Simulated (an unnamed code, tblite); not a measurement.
**The cluster C13H30Si13: spin states and exact exchange**

Is the singlet the ground state of the cluster C13H30Si13? Other spin states are computed and compared level by level.

Program: unnamed code, Gaussian basis. Level of theory: as each input shows. These are calculated values, not measurements.

The runs, in order: triplet, at the geometry of the singlet (GFN1-xTB, GFN2-xTB, PBE0-D4/def2-SVP, PBE-D4/def2-SVP); the singlet's energies come from earlier runs.

## (1) The structure

The geometry is that of the singlet, from an earlier relaxation (r2SCAN-D4/def2-SVP).

56 atoms, charge 0, spin multiplicity 1.

Bond lengths: Si1–Si14 2.342 Å, Si1–Si15 2.316 Å, Si1–Si17 2.350 Å, Si1–H27 1.500 Å, Si2–Si14 2.344 Å, Si2–Si16 2.322 Å, Si2–Si18 2.344 Å, Si2–H28 1.498 Å, Si3–Si14 2.357 Å, Si3–Si19 2.357 Å, Si3–H29 1.500 Å, Si3–H30 1.500 Å, Si4–Si17 2.350 Å, Si4–Si19 2.342 Å, Si4–Si20 2.316 Å, Si4–H31 1.500 Å, Si5–Si18 2.344 Å, Si5–Si19 2.344 Å and more. Angles: Si14–Si1–Si15 116.3°, Si14–Si1–Si17 107.5°, Si14–Si1–H27 114.7°, Si15–Si1–Si17 89.7°, Si15–Si1–H27 115.6°, Si17–Si1–H27 109.7°, Si14–Si2–Si16 112.6°, Si14–Si2–Si18 107.0°, Si14–Si2–H28 114.2°, Si16–Si2–Si18 93.4°, Si16–Si2–H28 116.8°, Si18–Si2–H28 110.5°, Si14–Si3–Si19 110.7°, Si14–Si3–H29 109.3°, Si14–Si3–H30 109.9°, Si19–Si3–H29 109.3°, Si19–Si3–H30 109.8°, H29–Si3–H30 107.8° and more.

## (2) Triplet at the fixed geometry, GFN1-xTB

Tight binding, by tblite at 300 K electronic temperature and without a spin-polarisation term:

```python
tblite.interface.Calculator('GFN1-xTB', numbers, positions, charge=0, uhf=2).singlepoint()
```

Energy -1837.2695 eV.

## (3) Triplet at the fixed geometry, GFN2-xTB

Tight binding, by tblite at 300 K electronic temperature and without a spin-polarisation term:

```python
tblite.interface.Calculator('GFN2-xTB', numbers, positions, charge=0, uhf=2).singlepoint()
```

Energy -1778.0758 eV.

## (4) Triplet at the fixed geometry, PBE0-D4/def2-SVP

File in.yaml:

```yaml
crystal:
  periodic: [false, false, false]
  atoms:
    - {symbol: Si, position_ang: [-2.030297, -2.091816, -0.623485]}
    - {symbol: Si, position_ang: [-1.817350, 0.483693, -3.196018]}
    - {symbol: Si, position_ang: [-4.729441, 0.661033, -0.657927]}
    - {symbol: Si, position_ang: [-2.025838, 0.623700, 2.090977]}
    - {symbol: Si, position_ang: [-1.813319, 3.194677, -0.486098]}
    - {symbol: C, position_ang: [0.797338, -1.485210, -2.376859]}
    - {symbol: C, position_ang: [0.970183, -3.517403, -0.174732]}
    - {symbol: C, position_ang: [0.740686, -1.576223, 1.571779]}
    - {symbol: C, position_ang: [2.356027, -1.354311, -0.397695]}
    - {symbol: C, position_ang: [0.462723, 0.446293, -0.451425]}
    - {symbol: C, position_ang: [0.803650, 2.372310, 1.478482]}
    - {symbol: C, position_ang: [2.358823, 0.390580, 1.346153]}
    - {symbol: C, position_ang: [0.976260, 0.171119, 3.511616]}
    - {symbol: Si, position_ang: [-3.392676, -0.757398, -1.983187]}
    - {symbol: Si, position_ang: [-0.133103, -2.969769, -1.619891]}
    - {symbol: Si, position_ang: [-0.043667, -0.814782, -3.945483]}
    - {symbol: Si, position_ang: [-0.678052, -0.653808, 0.651274]}
    - {symbol: Si, position_ang: [-0.498893, 1.630604, -1.634363]}
    - {symbol: Si, position_ang: [-3.388456, 1.984703, 0.757999]}
    - {symbol: Si, position_ang: [-0.125621, 1.617714, 2.965030]}
    - {symbol: Si, position_ang: [-0.035889, 3.941933, 0.808600]}
    - {symbol: C, position_ang: [1.409068, -0.515004, -1.306769]}
    - {symbol: C, position_ang: [1.642990, -2.341003, 0.562773]}
    - {symbol: C, position_ang: [1.645838, -0.568192, 2.334504]}
    - {symbol: C, position_ang: [3.244988, -0.421927, 0.412820]}
    - {symbol: C, position_ang: [1.412024, 1.300714, 0.507837]}
    - {symbol: H, position_ang: [-2.774227, -3.024127, 0.285364]}
    - {symbol: H, position_ang: [-2.416305, 1.441279, -4.180123]}
    - {symbol: H, position_ang: [-5.660380, -0.169384, 0.174284]}
    - {symbol: H, position_ang: [-5.565178, 1.542532, -1.538357]}
    - {symbol: H, position_ang: [-2.769508, -0.283550, 3.025030]}
    - {symbol: H, position_ang: [-2.412472, 4.178877, -1.443487]}
    - {symbol: H, position_ang: [1.684105, -1.990440, -2.817635]}
    - {symbol: H, position_ang: [0.411766, -4.148013, 0.539968]}
    - {symbol: H, position_ang: [1.761390, -4.163926, -0.597938]}
    - {symbol: H, position_ang: [0.326423, -2.301154, 2.297734]}
    - {symbol: H, position_ang: [2.992921, -1.953831, -1.075155]}
    - {symbol: H, position_ang: [1.691907, 2.811907, 1.982087]}
    - {symbol: H, position_ang: [2.997789, 1.067276, 1.944337]}
    - {symbol: H, position_ang: [0.417851, -0.542249, 4.143753]}
    - {symbol: H, position_ang: [1.769312, 0.593501, 4.156399]}
    - {symbol: H, position_ang: [-4.257034, -1.587191, -2.886605]}
    - {symbol: H, position_ang: [-0.265248, -4.056533, -2.641954]}
    - {symbol: H, position_ang: [-0.365389, -1.986716, -4.822495]}
    - {symbol: H, position_ang: [0.905300, 0.074709, -4.694893]}
    - {symbol: H, position_ang: [0.548050, 2.396956, -2.402842]}
    - {symbol: H, position_ang: [-4.250228, 2.889725, 1.588731]}
    - {symbol: H, position_ang: [-0.254195, 2.640643, 4.051406]}
    - {symbol: H, position_ang: [-0.353443, 4.820257, 1.980690]}
    - {symbol: H, position_ang: [0.912625, 4.689022, -0.083346]}
    - {symbol: H, position_ang: [2.078704, 0.173668, -1.864651]}
    - {symbol: H, position_ang: [2.453735, -2.785839, 1.176899]}
    - {symbol: H, position_ang: [2.456326, -1.183401, 2.778292]}
    - {symbol: H, position_ang: [3.983405, -1.002989, 0.993033]}
    - {symbol: H, position_ang: [3.810545, 0.248115, -0.258542]}
    - {symbol: H, position_ang: [2.081456, 1.857048, -0.182295]}
basis:
  gaussian: {orbitals: def2-SVP, fitting: {mean_field: def2-universal-jkfit}}
magnetization: {spin_polarized: true, initial_magnetization: 2}
hamiltonian: {xc: pbe0, dispersion: d4}
scf: {omitted_lower_state_checks: [starts]}
output: {orbitals: {seedname: orbitals}}
```

Command:

```
$ dft run in.yaml --threads 2 --pin off --events-out ev --progress --plain --max-ram 32768MiB --backend cuda --devices 0, --max-vram 18GiB
```

Standard output:

```text
Functional definition: PBE0
  name "PBE0"
  cite "Adamo & Barone, J. Chem. Phys. 110, 6158 (1999) doi:10.1063/1.478522"
  cite "Perdew, Burke & Ernzerhof, Phys. Rev. Lett. 77, 3865 (1996) doi:10.1103/PhysRevLett.77.3865"
  parent pbe
  parameter a = 0.25
  parameter kappa = 0.804
  parameter beta = 0.06672455060314922
  exchange = (1 - a)*pbe_x(kappa = kappa, mu = beta*pi^2/3) + a*exact_x
  correlation = pbe_c(beta = beta)
these checks for a lower state are left out or cut short: starts
3179 factors; integrals over basis functions are off by at most 3.2e-1 eV
mean field evaluation 1: about -116257.4081 eV, gradient 6.5e1 eV
mean field evaluation 2: about -116176.6352 eV, gradient 1.4e2 eV
mean field evaluation 4: about -116278.8834 eV, gradient 1.1e1 eV
mean field evaluation 8: about -116279.5384 eV, gradient 4.6e-1 eV
mean field evaluation 16: about -116279.5423 eV, gradient 1.4e-2 eV
mean field evaluation 32: about -116279.5425 eV, gradient 1.6e-4 eV
mean field -116279.54245768 eV, -4273.1943682151 hartree, gradient 4.4e-6 eV, S^2 2.007218; 0 other end points of the search recorded, 0 dependent functions left out
reference -116279.54251715 eV, -4273.1943704004 hartree; 146, 144 occupied and 420, 422 virtual orbitals, 3179 factors
Total energy: -116283.05661111 eV, -4273.3235109718 hartree
Checks for a lower state left out: starts
```

Run time: 12 s. Hardware: 1 × H100 (card shared with other runs) with 2 threads of AMD EPYC 7R13, shared host; peak host memory 1.3 GiB.

From the report: HOMO -2.15 eV, LUMO -5.24 eV (over both spins; with the spin held, an empty level of the minority spin lies below the top filled one); ⟨S²⟩ 2.007 (pure: 2.00).

## (5) Triplet at the fixed geometry, PBE-D4/def2-SVP

start.molden holds the orbitals of an earlier run on this state, given as this run's starting guess.

in.yaml, as its differences from that of step 4:

```diff
@@ -60,5 +60,5 @@
 basis:
-  gaussian: {orbitals: def2-SVP, fitting: {mean_field: def2-universal-jkfit}}
+  gaussian: {orbitals: def2-SVP, fitting: {mean_field: def2-universal-jkfit}, initial_orbitals: start.molden}
 magnetization: {spin_polarized: true, initial_magnetization: 2}
-hamiltonian: {xc: pbe0, dispersion: d4}
+hamiltonian: {xc: pbe, dispersion: d4}
 scf: {omitted_lower_state_checks: [starts]}
```

Same command.

Standard output:

```text
Functional definition: PBE
  name "PBE"
  cite "Perdew, Burke & Ernzerhof, Phys. Rev. Lett. 77, 3865 (1996) doi:10.1103/PhysRevLett.77.3865"
  parent pbe
  parameter kappa = 0.804
  parameter beta = 0.06672455060314922
  exchange = pbe_x(kappa = kappa, mu = beta*pi^2/3)
  correlation = pbe_c(beta = beta)
these checks for a lower state are left out or cut short: starts
3179 factors; integrals over basis functions are off by at most 3.2e-1 eV
mean field evaluation 1: about -116266.3264 eV, gradient 1.1e1 eV
mean field evaluation 2: about -116266.7931 eV, gradient 5.3e-1 eV
mean field evaluation 4: about -116266.7528 eV, gradient 2.9e0 eV
mean field evaluation 8: about -116266.8253 eV, gradient 3.0e-2 eV
mean field evaluation 16: about -116266.8256 eV, gradient 2.0e-4 eV
mean field -116266.82557019 eV, -4272.7270312196 hartree, gradient 2.8e-6 eV, S^2 2.002368; 0 other end points of the search recorded, 0 dependent functions left out
reference -116266.82564847 eV, -4272.7270340963 hartree; 146, 144 occupied and 420, 422 virtual orbitals, 3179 factors
Total energy: -116270.75113899 eV, -4272.8712932121 hartree
Checks for a lower state left out: starts
```

Wall time 14 s (1 × H100 (card shared with other runs) with 2 threads of AMD EPYC 7R13, shared host); peak host memory 1.3 GiB.

From the report: HOMO -1.68 eV, LUMO -5.50 eV (over both spins; with the spin held, an empty level of the minority spin lies below the top filled one); ⟨S²⟩ 2.002 (pure: 2.00).

## (6) Triplet less singlet, vertical

The singlet's energies are those of its earlier runs, whose logs aren't repeated here.

| level | triplet less singlet, vertical (eV) | time |
| --- | --- | --- |
| GFN1-xTB | +2.570 | – |
| GFN2-xTB | +2.783 | – |
| PBE-D4/def2-SVP | +3.872 | 21 s |
| PBE0-D4/def2-SVP | +4.346 | 19 s |

Times add the two runs. Tight binding without a spin term can't rank spin states.

## (7) Results

| quantity | value |
| --- | --- |
| triplet less singlet, vertical, functionals in def2-SVP | +3.872 (PBE-D4) to +4.346 eV (PBE0-D4) |

**Reading.** All functionals put the triplet above the singlet, over a spread of 0.474 eV. The checks for a lower triplet were left out, so another state of that spin may lie lower. These are electronic energies, without zero-point motion, entropy or surroundings.
